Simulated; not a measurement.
# GaP: further runs on the relaxed cell, part 2 of 2

This session takes GaP and sets out to relax it again with other functionals.

DFT PBE, scalar-relativistic, plane waves, PAW. Steps at another level of theory say so in their titles or inputs.

### Step 3. Relaxing with PBE+D3(BJ)

Input file input.yaml:

```yaml
crystal:
  lattice:
    - [3.8810974657, 0.0, 0.0]
    - [-1.9405487328, 3.3611289999, 0.0]
    - [0.0, 0.0, 6.3938254019]
  atoms:
    - { symbol: Ga, position: [0.6666666667, 0.3333333333, 0.4999503396] }
    - { symbol: Ga, position: [0.3333333333, 0.6666666667, -4.96604e-05] }
    - { symbol: P, position: [0.6666666667, 0.3333333333, 0.8740496604] }
    - { symbol: P, position: [0.3333333333, 0.6666666667, 0.3740496604] }
basis:
  ecutwfc: 420
kpoints:
  mp_grid: { grid: [12, 12, 4] }
hamiltonian:
  xc: pbe
  dispersion: d3bj
scf:
  occupations: { method: gaussian, width: 0.02 }
output:
  forces: true
  stress: true
  eigenvalues: true
relax:
  adjacent_minimum: "off"
  f_tol: 0.005
  max_steps: 50
  cell: { stress_tol: 0.05 }
```

Launch:

```sh
$ dft run input.yaml --threads 1 --pin off --max-ram 2560MiB --backend cpu --events-out ev --progress --plain --runs-dir out
```

Standard output:

```text
Warning: RAYON_NUM_THREADS=1 ignored (pool sized by the plan → 1); use --threads N
Engine: dft, aarch64-unknown-linux-gnu
Pseudopotentials: kind: paw
Pseudopotential: Ga, paw, valence charge 13, recommended cutoff 420 eV (normal), Ga.paw
Pseudopotential: P, paw, valence charge 5, recommended cutoff 420 eV (normal), P.paw
Functional definition: PBE
  parameter kappa = 0.804
  parameter beta = 0.06672455060314922
  exchange = pbe_x(kappa = kappa, mu = beta*pi^2/3)
  correlation = pbe_c(beta = beta)
Crystal: 4 atoms, lattice volume = 83.407 Å³
Basis set: ecut = 420 eV, 1665 PW (Γ), exchange–correlation on 54×54×90 points (8 copies of the dense FFT grid, shifted against one another)
Bands: 22, of which v1, the nominal top of the filled ones, is band 18 counted from 1 (17 counted from 0)
Symmetry: 12 space group operations
Space group: P63mc (ITA 186), of the structure as read, at distance tolerance 4.4e-5 Å
k-points: 57 of 576 (time reversal used)
Non-local potential: Ga, projectors of the file, l = 0: 2, l = 1: 2, l = 2: 3, l = 3: 1
Non-local potential: P, projectors of the file, l = 0: 2, l = 1: 2, l = 2: 2
PAW form: soft (Blöchl's): semilocal exchange-correlation on the pseudo side does not see the compensation charge
PAW one-centre angular grid: Ga, 590 points (default); XC on 64 Gauss nodes
PAW one-centre angular grid: P, 110 points (default); XC on 64 Gauss nodes
Initial density: superposition of atomic densities (neutral atoms: chi_scale 0, normalization atom), corrected by the library's trained network
Initial wavefunctions: pseudopotential atomic-orbital guess
Functional: x = pbe(κ = 0.804, μ = 0.2195149727645171), c = pbe(β = 0.06672455060314922)
SCF iter   1: F=—  HF=-9080.308838 eV  |F-HF|=—  |Δ(HF+E_count)|=         —  Δρ=1.43e-3  dr2=2.60e-3  ethr=1.77e-3  ⟨swp⟩=6.5  Hψ=6438  notcnv=0
preconditioner: auto → Resta (q_TF=auto, 2.372 Å⁻¹)  ε∞=4.1  [insulator: Δε(μ)=1.277 eV  Ē_g=13.810 eV  σ=0.020 eV  W_gap=1.00  n_scr=22 (ndim 8)  ℏωp=24.4 eV  f_vac=0.026  D(μ)=0.00/eV (n_scr^D=0)  ε∞_Penn≈4.1]
SCF iter   2: F=—  HF=-9080.305802 eV  |F-HF|=—  |Δ(HF+E_count)|=   3.04e-3  Δρ=9.04e-4  dr2=5.77e-4  ethr=7.22e-6  ⟨swp⟩=2.6  Hψ=3039  notcnv=0
SCF iter   3: F=—  HF=-9080.305689 eV  |F-HF|=—  |Δ(HF+E_count)|=   1.13e-4  Δρ=3.61e-4  dr2=1.66e-4  ethr=1.60e-6  ⟨swp⟩=2.0  Hψ=1845  notcnv=0
SCF iter   4: F=—  HF=-9080.305751 eV  |F-HF|=—  |Δ(HF+E_count)|=   6.19e-5  Δρ=1.73e-4  dr2=3.77e-5  ethr=4.62e-7  ⟨swp⟩=2.0  Hψ=1513  notcnv=0
SCF iter   5: F=—  HF=-9080.305783 eV  |F-HF|=—  |Δ(HF+E_count)|=   3.26e-5  Δρ=5.49e-5  dr2=3.09e-6  ethr=1.05e-7  ⟨swp⟩=2.0  Hψ=1710  notcnv=0
SCF iter   6: F=-9080.305786 eV  HF=-9080.305786 eV  |F-HF|=3.41e-8  |Δ(HF+E_count)|=   3.11e-6  Δρ=8.97e-6  dr2=6.04e-8  ethr=2.78e-10  ⟨swp⟩=5.1  Hψ=6780  notcnv=0
SCF 1 converged in 6 iterations: F = -9080.305786 eV  dr2 = 6.04e-8
relax step   1: F+E_penalty+E_count = -9080.30578634 eV  Δ(F+E_penalty+E_count) = +0.000e0 eV  max|allowed force component| = 4.090e-3 eV/Å  Δτ_max = 0.0000 Å  P = -2.518 GPa  Ω = 83.407 Å³  (6 SCF iters, dr2 threshold 1.00e-7 eV, accepted)
Crystal: 4 atoms, lattice volume = 81.448 Å³
Basis set: ecut = 420 eV, 1617 PW (Γ), exchange–correlation on 54×54×90 points (8 copies of the dense FFT grid, shifted against one another)
Initial density: handed on by an earlier stage of this run
Initial wavefunctions: those handed on with the density
iter 1 solved again at ethr=4.33e-6 eV; its pass at ethr=3.10e-3 eV (dr2=1.56e-3 eV) is discarded
SCF iter   1: F=—  HF=-9080.326550 eV  |F-HF|=—  |Δ(HF+E_count)|=         —  Δρ=1.16e-3  dr2=1.56e-3  ethr=4.33e-6  ⟨swp⟩=2.0  Hψ=7923  notcnv=0
preconditioner: auto → Resta (q_TF=auto, 2.381 Å⁻¹)  ε∞=4.2  [insulator: Δε(μ)=1.366 eV  Ē_g=13.882 eV  σ=0.020 eV  W_gap=1.00  n_scr=22 (ndim 8)  ℏωp=24.7 eV  f_vac=0.019  D(μ)=0.00/eV (n_scr^D=0)  ε∞_Penn≈4.2]
SCF iter   2: F=—  HF=-9080.326262 eV  |F-HF|=—  |Δ(HF+E_count)|=   2.87e-4  Δρ=6.36e-4  dr2=4.61e-4  ethr=4.33e-6  ⟨swp⟩=2.0  Hψ=1653  notcnv=0
SCF iter   3: F=—  HF=-9080.326242 eV  |F-HF|=—  |Δ(HF+E_count)|=   2.06e-5  Δρ=1.79e-4  dr2=3.04e-5  ethr=1.28e-6  ⟨swp⟩=2.8  Hψ=2180  notcnv=0
SCF iter   4: F=—  HF=-9080.326260 eV  |F-HF|=—  |Δ(HF+E_count)|=   1.80e-5  Δρ=1.03e-4  dr2=8.84e-6  ethr=8.43e-8  ⟨swp⟩=2.0  Hψ=2284  notcnv=0
SCF iter   5: F=—  HF=-9080.326260 eV  |F-HF|=—  |Δ(HF+E_count)|=   5.82e-7  Δρ=3.27e-5  dr2=8.64e-7  ethr=2.46e-8  ⟨swp⟩=2.0  Hψ=2286  notcnv=0
SCF iter   6: F=-9080.326262 eV  HF=-9080.326262 eV  |F-HF|=6.31e-8  |Δ(HF+E_count)|=   2.01e-6  Δρ=4.93e-6  dr2=1.93e-8  ethr=1.11e-9  ⟨swp⟩=7.1  Hψ=5866  notcnv=0
SCF 2 converged in 6 iterations: F = -9080.326262 eV  dr2 = 1.93e-8
relax step   2: F+E_penalty+E_count = -9080.32626239 eV  Δ(F+E_penalty+E_count) = -2.048e-2 eV  max|allowed force component| = 2.451e-4 eV/Å  Δτ_max = 0.0011 Å  P = -0.713 GPa  Ω = 81.448 Å³  energy of the carried Pulay correction = +4.744e-4 eV  (6 SCF iters, dr2 threshold 4.00e-7 eV, accepted)
Crystal: 4 atoms, lattice volume = 80.700 Å³
Basis set: ecut = 420 eV, 1581 PW (Γ), exchange–correlation on 54×54×90 points (8 copies of the dense FFT grid, shifted against one another)
iter 1 solved again at ethr=6.54e-7 eV; its pass at ethr=3.10e-3 eV (dr2=2.35e-4 eV) is discarded
SCF iter   1: F=—  HF=-9080.328062 eV  |F-HF|=—  |Δ(HF+E_count)|=         —  Δρ=4.59e-4  dr2=2.44e-4  ethr=6.54e-7  ⟨swp⟩=2.9  Hψ=7399  notcnv=0
preconditioner: auto → Resta (q_TF=auto, 2.385 Å⁻¹)  ε∞=4.2  [insulator: Δε(μ)=1.382 eV  Ē_g=13.916 eV  σ=0.020 eV  W_gap=1.00  n_scr=22 (ndim 8)  ℏωp=24.8 eV  f_vac=0.019  D(μ)=0.00/eV (n_scr^D=0)  ε∞_Penn≈4.2]
SCF iter   2: F=—  HF=-9080.328023 eV  |F-HF|=—  |Δ(HF+E_count)|=   3.90e-5  Δρ=2.52e-4  dr2=7.25e-5  ethr=6.54e-7  ⟨swp⟩=2.0  Hψ=1626  notcnv=0
SCF iter   3: F=—  HF=-9080.328021 eV  |F-HF|=—  |Δ(HF+E_count)|=   1.79e-6  Δρ=7.27e-5  dr2=4.90e-6  ethr=2.01e-7  ⟨swp⟩=2.9  Hψ=2222  notcnv=0
SCF iter   4: F=—  HF=-9080.328023 eV  |F-HF|=—  |Δ(HF+E_count)|=   1.74e-6  Δρ=4.12e-5  dr2=1.45e-6  ethr=1.36e-8  ⟨swp⟩=2.0  Hψ=2280  notcnv=0
SCF iter   5: F=-9080.328024 eV  HF=-9080.328023 eV  |F-HF|=2.70e-7  |Δ(HF+E_count)|=   2.27e-7  Δρ=1.27e-5  dr2=1.36e-7  ethr=1.11e-9  ⟨swp⟩=4.1  Hψ=6181  notcnv=0
SCF 3 converged in 5 iterations: F = -9080.328024 eV  dr2 = 1.36e-7
relax step   3: F+E_penalty+E_count = -9080.32802357 eV  Δ(F+E_penalty+E_count) = -1.761e-3 eV  max|allowed force component| = 9.015e-4 eV/Å  Δτ_max = 0.0000 Å  P = +0.044 GPa  Ω = 80.700 Å³  energy of the carried Pulay correction = +6.585e-4 eV  (5 SCF iters, dr2 threshold 4.00e-7 eV, accepted)
Crystal: 4 atoms, lattice volume = 80.743 Å³
iter 1 solved again at ethr=2.43e-9 eV; its pass at ethr=3.10e-3 eV (dr2=8.74e-7 eV) is discarded
SCF iter   1: F=—  HF=-9080.328015 eV  |F-HF|=—  |Δ(HF+E_count)|=         —  Δρ=3.70e-5  dr2=9.82e-7  ethr=2.43e-9  ⟨swp⟩=3.0  Hψ=7473  notcnv=0
preconditioner: auto → Resta (q_TF=auto, 2.385 Å⁻¹)  ε∞=4.2  [insulator: Δε(μ)=1.380 eV  Ē_g=13.915 eV  σ=0.020 eV  W_gap=1.00  n_scr=22 (ndim 8)  ℏωp=24.8 eV  f_vac=0.021  D(μ)=0.00/eV (n_scr^D=0)  ε∞_Penn≈4.2]
SCF iter   2: F=—  HF=-9080.328020 eV  |F-HF|=—  |Δ(HF+E_count)|=   4.74e-6  Δρ=1.99e-5  dr2=2.60e-7  ethr=2.43e-9  ⟨swp⟩=2.2  Hψ=1537  notcnv=0
SCF iter   3: F=—  HF=-9080.328020 eV  |F-HF|=—  |Δ(HF+E_count)|=   2.50e-9  Δρ=4.07e-6  dr2=9.92e-9  ethr=2.83e-11  ⟨swp⟩=4.7  Hψ=6458  notcnv=0
SCF iter   4: F=-9080.328020 eV  HF=-9080.328020 eV  |F-HF|=7.06e-10  |Δ(HF+E_count)|=   3.69e-9  Δρ=1.78e-6  dr2=2.18e-9  ethr=2.76e-11  ⟨swp⟩=4.9  Hψ=4731  notcnv=0
SCF 4 converged in 4 iterations: F = -9080.328020 eV  dr2 = 2.18e-9
relax step   4: F+E_penalty+E_count = -9080.32802019 eV  Δ(F+E_penalty+E_count) = +3.382e-6 eV  max|allowed force component| = 1.041e-4 eV/Å  Δτ_max = 0.0001 Å  P = -0.001 GPa  Ω = 80.743 Å³  energy of the carried Pulay correction = +6.481e-4 eV  (4 SCF iters, dr2 threshold 1.02e-8 eV, accepted)
Initial wavefunctions: pseudopotential atomic-orbital guess (no wavefunctions were taken with the density)
iter 1 solved again at ethr=6.30e-7 eV; its pass at ethr=3.10e-3 eV (dr2=2.27e-4 eV) is discarded
SCF iter   1: F=—  HF=-9080.327388 eV  |F-HF|=—  |Δ(HF+E_count)|=         —  Δρ=3.73e-5  dr2=3.39e-7  ethr=6.30e-7  ⟨swp⟩=3.6  Hψ=9855  notcnv=0
eigensolver tolerance schedule: the retry pair's looser diagonalisation over-reported the residual by 667.96 of it (diagonalisation noise at 0.16 of the residual, at the tolerance the schedule requests for it); recorded, not acted on — ethr = c·dr2/N_el stays at c = 1.0e-1
preconditioner: auto → Resta (q_TF=auto, 2.385 Å⁻¹)  ε∞=4.2  [insulator: Δε(μ)=1.380 eV  Ē_g=13.915 eV  σ=0.020 eV  W_gap=1.00  n_scr=22 (ndim 8)  ℏωp=24.8 eV  f_vac=0.020  D(μ)=0.00/eV (n_scr^D=0)  ε∞_Penn≈4.2]
SCF iter   2: F=—  HF=-9080.327391 eV  |F-HF|=—  |Δ(HF+E_count)|=   2.96e-6  Δρ=3.40e-5  dr2=4.09e-7  ethr=9.42e-10  ⟨swp⟩=2.3  Hψ=2361  notcnv=0
SCF iter   3: F=—  HF=-9080.327391 eV  |F-HF|=—  |Δ(HF+E_count)|=   1.09e-7  Δρ=5.62e-6  dr2=8.94e-9  ethr=9.42e-10  ⟨swp⟩=2.0  Hψ=2131  notcnv=0
SCF iter   4: F=—  HF=-9080.327391 eV  |F-HF|=—  |Δ(HF+E_count)|=   3.49e-8  Δρ=1.03e-6  dr2=4.84e-10  ethr=2.48e-11  ⟨swp⟩=2.1  Hψ=2310  notcnv=0
SCF iter   5: F=—  HF=-9080.327391 eV  |F-HF|=—  |Δ(HF+E_count)|=   1.89e-9  Δρ=3.29e-7  dr2=3.65e-11  ethr=1.00e-12  ⟨swp⟩=5.0  Hψ=6987  notcnv=0
SCF iter   6: F=-9080.327391 eV  HF=-9080.327391 eV  |F-HF|=5.46e-12  |Δ(HF+E_count)|=  9.28e-11  Δρ=6.98e-8  dr2=1.47e-12  ethr=1.00e-12  ⟨swp⟩=4.7  Hψ=4637  notcnv=0
SCF 5 converged in 6 iterations: F = -9080.327391 eV  dr2 = 1.47e-12
relax step   5: F+E_penalty+E_count = -9080.32739141 eV  Δ(F+E_penalty+E_count) = +6.288e-4 eV  max|allowed force component| = 1.056e-4 eV/Å  Δτ_max = 0.0000 Å  P = -0.003 GPa  Ω = 80.743 Å³  stress off target by 3.72e-3 GPa  SCF on the basis re-selected at this cell (its energy is not comparable with the rows above)  (6 SCF iters)
basis re-selected at this cell: Δ(F+E_penalty+E_count) = +6.288e-4 eV, ΔP = -0.002 GPa vs the last step (what re-selecting the basis moved, of the pressure what is left beyond the Pulay correction that the steps carried, after the strain that the cell walked since its last selection, with what the two solves' SCF thresholds leave and, on support functions, any second-order correction that the steps lacked; it is no measure of the basis error at this ecutwfc). This SCF's stress stands 3.72e-3 GPa from its target on what of the cell is left free (relax.cell.stress_tol is 5.00e-2 GPa) and its largest allowed force component is 1.06e-4 eV/Å (relax.f_tol is 5.00e-3 eV/Å): within both
SCF converged after 6 iterations
Free energy (F): -9080.327391 eV
Harris-Foulkes:  -9080.327391 eV  (|F-HF|=5.46e-12)
Internal energy: -9080.327391 eV  (E = F + TS)
E sigma→0 (E₀):  -9080.327391 eV
Fermi energy:    7.910610 eV
--- Per-component energies (eV) ---
  E_band       = -115.557076
  E_kinetic    = 372.819176
  E_local      = -4402.213167  (includes V_loc(G=0)·N_el)
  E_nonlocal   = 917.742616
  E_hartree    = 2036.161905
  E_xc         = -261.640715
  E_vxc        = -238.174151  (∫ρ·V_xc dr)
  E_paw        = -5116.793216  (= ΣΔE_a)
  E_vpaw       = -838.055167  (= ΣTr[D̂ρ^β])
  E_aug_tail   = -0.000210  (compensation charges beyond the density's cutoff)
  E_ewald      = -2625.136608
  E_disp       = -1.267173  (pairwise vdW)
  E_smearing   = -0.000000  (= −TS)
  E_closure    = -0.000000  (closes the sum)
  Σ components = -9080.327391   (vs F -9080.327391, Δ=0.00e0)
--- Forces (eV/Å), atoms counted from 1 ---
  atom   1  Ga    -0.00000000     0.00000000     0.00010563
  atom   2  Ga    -0.00000000    -0.00000000     0.00010563
  atom   3  P     -0.00000000     0.00000000    -0.00010564
  atom   4  P      0.00000000    -0.00000000    -0.00010564
  max |Σ_I F_I| component: 2.47e-8 eV/Å
--- Stress (GPa, compression-positive) ---
       -0.001914      -0.000000       0.000000
       -0.000000      -0.001914      -0.000000
        0.000000      -0.000000      -0.003723
  P = ⅓ Tr σ = -0.0025 GPa (-0.025 kbar)
--- Band table (eV; the first three rows and the last of 57) ---
  k-point 0: bands = ["-7.5039", "-7.4200", "-7.4154", "-7.4154", "-7.4008", "-7.4008", "-7.3295", "-7.3295", "-7.3090", "-7.3090", "-5.4050", "-3.3448", "0.4493", "5.9748", "5.9748", "7.0299", "7.2206", "7.2206", "8.6004", "9.0798", "10.8681", "10.8681"]
  k-point 1: bands = ["-7.4924", "-7.4334", "-7.4137", "-7.4137", "-7.4034", "-7.4034", "-7.3260", "-7.3260", "-7.3116", "-7.3116", "-5.2041", "-3.8346", "1.3097", "5.4111", "6.1219", "6.1219", "6.9893", "6.9893", "8.8018", "9.9435", "11.0799", "11.0799"]
  k-point 2: bands = ["-7.4638", "-7.4638", "-7.4091", "-7.4091", "-7.4091", "-7.4091", "-7.3183", "-7.3183", "-7.3183", "-7.3183", "-4.6332", "-4.6332", "3.1866", "3.1866", "6.5162", "6.5162", "6.5162", "6.5162", "9.3743", "9.3743", "11.6346", "11.6346"]
  k-point 56: bands = ["-7.5156", "-7.5156", "-7.3803", "-7.3803", "-7.3764", "-7.3764", "-7.3234", "-7.3234", "-7.3213", "-7.3213", "-2.6015", "-2.6015", "0.5122", "0.5122", "3.2444", "3.2444", "5.4639", "5.4639", "9.6928", "9.6928", "12.0239", "12.0239"]
--- Relaxed structure (4 steps of the walk, 4 accepted, 1 SCFs on fresh bases) ---
  F+E_penalty+E_count = -9080.32739141 eV   max|allowed force component| = 1.056e-4 eV/Å   (the final SCF, on the basis selected at the relaxed cell)
  cell:  # Å, volume = 80.7428 Å³
    - [3.8378679038659183, -2.854592442623104e-11, 2.7515089526587993e-33]
    - [-1.9189339519082376, 3.323691101131092, 1.7990592846063066e-34]
    - [4.532910598232494e-33, 2.9593095097269134e-33, 6.329842062676604]
  atoms:
    - { symbol: Ga, position: [0.6666666666666667, 0.33333333333333326, 0.500148173164727] }
    - { symbol: Ga, position: [0.33333333333333337, 0.6666666666666666, 0.00014817316472698865] }
    - { symbol: P, position: [0.6666666666666667, 0.33333333333333326, 0.8738518268352731] }
    - { symbol: P, position: [0.33333333333333337, 0.6666666666666666, 0.37385182683527296] }
```

It took 60 s on 1 thread of Arm Neoverse V1, shared host; peak memory 0.37 GiB.

Step by step:

| step | E - E(step 1) (eV/cell) | largest force component (eV/Å) | pressure (GPa) | volume (Å³) |
| --- | --- | --- | --- | --- |
| 1 | 0.0000 | 0.0041 | -2.52 | 83.41 |
| 2 | -0.0205 | 0.0002 | -0.71 | 81.45 |
| 3 | -0.0222 | 0.0009 | 0.04 | 80.70 |
| 4 | -0.0222 | 0.0001 | 0.00 | 80.74 |
| 5 | -0.0216 | 0.0001 | 0.00 | 80.74 |

Step 1 is the start. Step 5 repeats the geometry before it on a plane-wave basis chosen anew for that cell, so its energy need not be comparable with the rows above.

|  | before | after | change |
| --- | --- | --- | --- |
| a (Å) | 3.881 | 3.838 | -1.1 % |
| b (Å) | 3.881 | 3.838 | -1.1 % |
| c (Å) | 6.394 | 6.330 | -1.0 % |
| volume (Å³/atom) | 20.85 | 20.19 | -3.2 % |
| shortest distance (Å) | 2.381 | 2.356 | -1.1 % |
| space group (0.01 Å) | P6_3mc | P6_3mc | same |

The run keeps the 12 symmetry operations of the start, so it could not have lowered the symmetry.

### Step 4. A run with other settings

Input file input.yaml:

```yaml
crystal:
  lattice:
    - [3.8378679039, 0.0, 0.0]
    - [-1.9189339519, 3.3236911011, 0.0]
    - [0.0, 0.0, 6.3298420627]
  atoms:
    - { symbol: Ga, position: [0.6666666667, 0.3333333333, 0.5001481732] }
    - { symbol: Ga, position: [0.3333333333, 0.6666666667, 0.0001481732] }
    - { symbol: P, position: [0.6666666667, 0.3333333333, 0.8738518268] }
    - { symbol: P, position: [0.3333333333, 0.6666666667, 0.3738518268] }
basis:
  ecutwfc: 420
kpoints:
  mp_grid: { grid: [12, 12, 4] }
hamiltonian:
  xc: pbe
  dispersion: d3bj
scf:
  occupations: { method: gaussian, width: 0.02 }
  mixing: { algorithm: broyden, beta: 1.5, ndim: 1, preconditioner: none }
  max_iter: 100
output:
  forces: true
  eigenvalues: true
  stress: true
```

Launch:

```sh
$ dft run input.yaml --threads 1 --pin off --max-ram 2560MiB --backend cpu --events-out ev --progress --plain --runs-dir out
```

Standard output:

```text
Error: invalid value for `scf.mixing.beta`: must be finite and in (0, 1]; got 1.5
```

Run time: 0.03 s. Hardware: 1 thread of Arm Neoverse V1, shared host; peak memory 0.031 GiB.

### Step 5. Why it ended so

Nothing was computed: the input was turned down at the start. It says: «invalid value for `scf.mixing.beta`: must be finite and in (0, 1]; got 1.5»

Look at the input: scf.mixing.beta is 1.5. The number typed is not permitted for that setting.

Fix: delete scf.mixing.beta (the default then holds).

### Step 6. One structure, several functionals

Lengths are those of the vectors of the cell that was run.

```csv
functional,a (Å),b (Å),c (Å),volume (Å³/atom),against the listed cell,gap on the mesh (eV)
PBE,3.881,3.881,6.394,20.85,+3.0 %,1.29
PBEsol,3.833,3.833,6.318,20.10,-0.7 %,1.29
PBE+D3(BJ),3.838,3.838,6.330,20.19,-0.2 %,1.38
```

### Step 7. Outcome

The summary covers parts 1 to 2.

| quantity | value |
| --- | --- |
| step 4, run with mixing.algorithm broyden, mixing.beta 1.5, mixing.ndim 1, preconditioner none (against step 3) | refused |

**Reading.** The volumes rise in the order PBEsol, PBE+D3(BJ), PBE, over 3.8 %.
